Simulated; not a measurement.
# BGeF+ (quartet): one geometry, many settings

What do other methods and options give for BGeF+ (quartet) at this geometry, and how long do they take?

Method: the settings change from run to run; program: unnamed code, Gaussian basis.

25 further runs of the same task are left out: 2 for a known fault of the program, 11 that didn't finish, 12 set aside as unsound or not needed. Runs told in other sessions of the task aren't counted.

### 1 What is computed

The geometry is a PBE0/def2-TZVP stationary point (not a proven minimum) of the parent state, kept for this charge and spin. No spin-orbit coupling is included. The filled d shell of Ge may be among the frozen orbitals whatever the setting's name suggests.

3 atoms, charge 1, spin multiplicity 4.

Atoms are counted from 1 here; the program's logs count them from 0.

Bond lengths: F1–B2 1.280 Å, B2–Ge3 1.971 Å. Angles: F1–B2–Ge3 180.0°.

Geometry (Å):

```
F     0.0000    0.0000   -1.5107
B     0.0000    0.0000   -0.2302
Ge    0.0000    0.0000    1.7409
```

### 2 CCSD/6-31G

in.yaml

```yaml
crystal:
  periodic: [false, false, false]
  atoms:
    - {symbol: F, position_ang: [0.000000, 0.000000, -1.510700]}
    - {symbol: B, position_ang: [0.000000, 0.000000, -0.230200]}
    - {symbol: Ge, position_ang: [0.000000, 0.000000, 1.740900]}
basis:
  gaussian: {orbitals: 6-31G}
total_charge: 1
magnetization: {spin_polarized: false, initial_magnetization: 3}
hamiltonian: {xc: {name: B3LYP}}
correlation: {method: ccsd, electrons: outside_noble_gas}
```

Command:

```
$ dft run in.yaml --threads 1 --pin off --events-out ev --progress --plain --max-ram 2393MiB
```

The program printed, shortened:

```text
Functional definition: B3LYP
  name "B3LYP"
  cite "Stephens, Devlin, Chabalowski & Frisch, J. Phys. Chem. 98, 11623 (1994) doi:10.1021/j100096a001"
  cite "Becke, Phys. Rev. A 38, 3098 (1988) doi:10.1103/PhysRevA.38.3098"
  cite "Lee, Yang & Parr, Phys. Rev. B 37, 785 (1988) doi:10.1103/PhysRevB.37.785"
  cite "Vosko, Wilk & Nusair, Can. J. Phys. 58, 1200 (1980) doi:10.1139/p80-159"
[...]
451 factors; integrals over basis functions are off by at most 3.9e-4 eV
[...]
mean field -59890.97998316 eV, -2200.9529188170 hartree, gradient 7.4e-6 eV, S^2 3.750000; 0 other end points of the search recorded, 0 dependent functions left out
[...]
16 core orbitals not correlated, not the lowest: weight in the atoms' cores, before any rotation towards them, 0.995 or more for the frozen orbitals, at most 0.002 for the correlated occupied ones
reference -59830.80713010 eV, -2198.7416072537 hartree; 8, 5 occupied and 23, 26 virtual orbitals, 451 factors
second order -5.93191412 eV of doubles, -0.50359977 eV of singles
cycle   1  -5.78645991 eV  change    6.3e-1 eV  update   1.2e-1
[...]
cycle  10  -6.18119780 eV  change   -3.8e-6 eV  update   1.1e-5
Total energy: -59836.98832790 eV, -2198.9687620830 hartree
```

Run time: 2.6 s. Hardware: 1 thread of Arm Neoverse V1, shared host.

From the report: correlation -6.1812 eV; T1 0.030; largest double amplitude 0.08. The orbitals are Kohn-Sham ones, so correlation energy and T1 don't compare with those on Hartree-Fock orbitals.

### 3 CCSD(T)/6-31G

Edit in.yaml of step 2 so:

```diff
@@ -9,4 +9,4 @@
 total_charge: 1
-magnetization: {spin_polarized: false, initial_magnetization: 3}
-hamiltonian: {xc: {name: B3LYP}}
-correlation: {method: ccsd, electrons: outside_noble_gas}
+magnetization: {spin_polarized: true, initial_magnetization: 3}
+hamiltonian: {xc: {name: PBE}}
+correlation: {method: ccsd_t, electrons: all}
```

Same command.

The program printed, shortened:

```text
Functional definition: PBE
  name "PBE"
  cite "Perdew, Burke & Ernzerhof, Phys. Rev. Lett. 77, 3865 (1996) doi:10.1103/PhysRevLett.77.3865"
  parent pbe
[...]
451 factors; integrals over basis functions are off by at most 3.9e-4 eV
[...]
mean field -59877.72981647 eV, -2200.4659841722 hartree, gradient 2.8e-6 eV, S^2 3.753225; 0 other end points of the search recorded, 0 dependent functions left out
reference -59830.53766017 eV, -2198.7317044161 hartree; 24, 21 occupied and 23, 26 virtual orbitals, 451 factors
second order -11.97019768 eV of doubles, -0.86023031 eV of singles
cycle   1  -11.06251562 eV  change     1.7e0 eV  update   1.4e-1
[...]
cycle  10  -11.71894565 eV  change    2.5e-6 eV  update   1.7e-5
perturbative correction -0.35236071 eV, -0.0129490173 hartree
Total energy: -59842.60896653 eV, -2199.1753167428 hartree
```

Wall time 6 s (1 thread of Arm Neoverse V1, shared host).

From the report: ⟨S²⟩ of the determinant 3.753 (pure quartet: 3.75); correlation -12.0713 eV; T1 0.019; largest double amplitude 0.08. The orbitals are Kohn-Sham ones, so correlation energy and T1 don't compare with those on Hartree-Fock orbitals.

### 4 CASSCF(13,8)/cc-pVDZ

in.yaml

```yaml
crystal:
  periodic: [false, false, false]
  atoms:
    - {symbol: F, position_ang: [0.000000, 0.000000, -1.510700]}
    - {symbol: B, position_ang: [0.000000, 0.000000, -0.230200]}
    - {symbol: Ge, position_ang: [0.000000, 0.000000, 1.740900]}
basis:
  gaussian: {orbitals: cc-pVDZ}
total_charge: 1
magnetization: {spin_polarized: false, initial_magnetization: 3}
correlation: {active_space: {window: {electrons: 13, orbitals: 8}, states: [{multiplicity: 4, weights: [1, 1]}], root: 0}}
```

Same command.

The program printed:

```text
Functional definition: HF
  name "HF"
  cite "Fock, Z. Phys. 61, 126 (1930) doi:10.1007/BF01340294"
  parent pbe
  exchange = exact_x
  correlation = 0
998 factors; integrals over basis functions are off by at most 1.7e-7 eV
mean field evaluation 1: about -59833.3230 eV, gradient 5.3e1 eV
mean field evaluation 2: about -59833.4101 eV, gradient 5.3e1 eV
mean field evaluation 4: about -59840.9879 eV, gradient 4.0e0 eV
mean field evaluation 8: about -59841.2100 eV, gradient 1.2e0 eV
mean field evaluation 16: about -59841.2754 eV, gradient 1.6e-5 eV
mean field evaluation 32: about -59841.2005 eV, gradient 1.1e0 eV
mean field -59841.27535502 eV, -2199.1263074238 hartree, gradient 1.0e-6 eV, S^2 3.750000; 2 other end points of the search recorded, 0 dependent functions left out
reference -59841.27535502 eV, -2199.1263074238 hartree; 24, 21 occupied and 31, 34 virtual orbitals, 998 factors
state -59840.96632810 eV, -2199.1149508938 hartree
state -59834.40155993 eV, -2198.8737001134 hartree
Total energy: -59840.96632810 eV, -2199.1149508938 hartree
```

Run time: 22 s. Hardware: 1 thread of Arm Neoverse V1, shared host.

From the report: 56 determinants; active occupations (of the averaged states) 2.00, 2.00, 2.00, 2.00, 1.50, 1.50, 1.00, 1.00.

### 5 CISD/cc-pVDZ

Edit in.yaml of step 4 so:

```diff
@@ -10,2 +10,4 @@
 magnetization: {spin_polarized: false, initial_magnetization: 3}
-correlation: {active_space: {window: {electrons: 13, orbitals: 8}, states: [{multiplicity: 4, weights: [1, 1]}], root: 0}}
+correlation: {active_space: {ras: {orbitals: [5, 3, 31], electrons: 13, max_holes: 2, max_particles: 2}, fixed_orbitals: true}}
+accuracy: high
+output: {forces: true}
```

The command is unchanged.

The program printed, shortened:

```text
Functional definition: HF
  name "HF"
  cite "Fock, Z. Phys. 61, 126 (1930) doi:10.1007/BF01340294"
  parent pbe
[...]
1046 factors; integrals over basis functions are off by at most 4.4e-9 eV
[...]
mean field -59841.27535521 eV, -2199.1263074305 hartree, gradient 1.7e-8 eV, S^2 3.750000; 2 other end points of the search recorded, 0 dependent functions left out
reference -59841.27535521 eV, -2199.1263074305 hartree; 24, 21 occupied and 31, 34 virtual orbitals, 1046 factors
state -59848.94877259 eV, -2199.4083003181 hartree
[...]
Total energy: -59848.94877259 eV, -2199.4083003181 hartree
Atom 0 at     0.000000     0.000000    -1.510700 Å, force    -0.000000    -0.000000     1.357026 eV/Å
Atom 1 at     0.000000     0.000000    -0.230200 Å, force    -0.000000    -0.000000    -0.338830 eV/Å
Atom 2 at     0.000000     0.000000     1.740900 Å, force     0.000000     0.000000    -1.018196 eV/Å
Dipole moment:     0.000000     0.000000     0.150120 e Å
```

Run time: 25 s. Hardware: 1 thread of Arm Neoverse V1, shared host.

From the report: 80,753 determinants.

### 6 All runs side by side

```csv
level,correlated,functions,energy (eV),time
CCSD/6-31G (on B3LYP orbitals),outside noble gas,47,-59836.9883,2.6 s
CCSD(T)/6-31G (on PBE orbitals),all,47,-59842.6090,6 s
"CASSCF(13,8)/cc-pVDZ (lowest root of an average)",,55,-59840.9663,22 s
CISD/cc-pVDZ,outside noble gas,55,-59848.9488,25 s
```

### 7 Summary of results

| quantity | value |
| --- | --- |
| runs | 4 |
| quickest | CCSD/6-31G (on B3LYP orbitals), 2.6 s |
| slowest | CISD/cc-pVDZ, 25 s |

Total energies in different bases, with other cores or another treatment of relativity can't be set against each other. «valence» and «outside noble gas» are the program's key words; the logs give how many orbitals each freezes, and for Ga to Kr the 3d shell needn't follow the word's plain sense. CISD/cc-pVDZ took 9 times as long as CCSD/6-31G (on B3LYP orbitals); the jobs differ in more than the method.
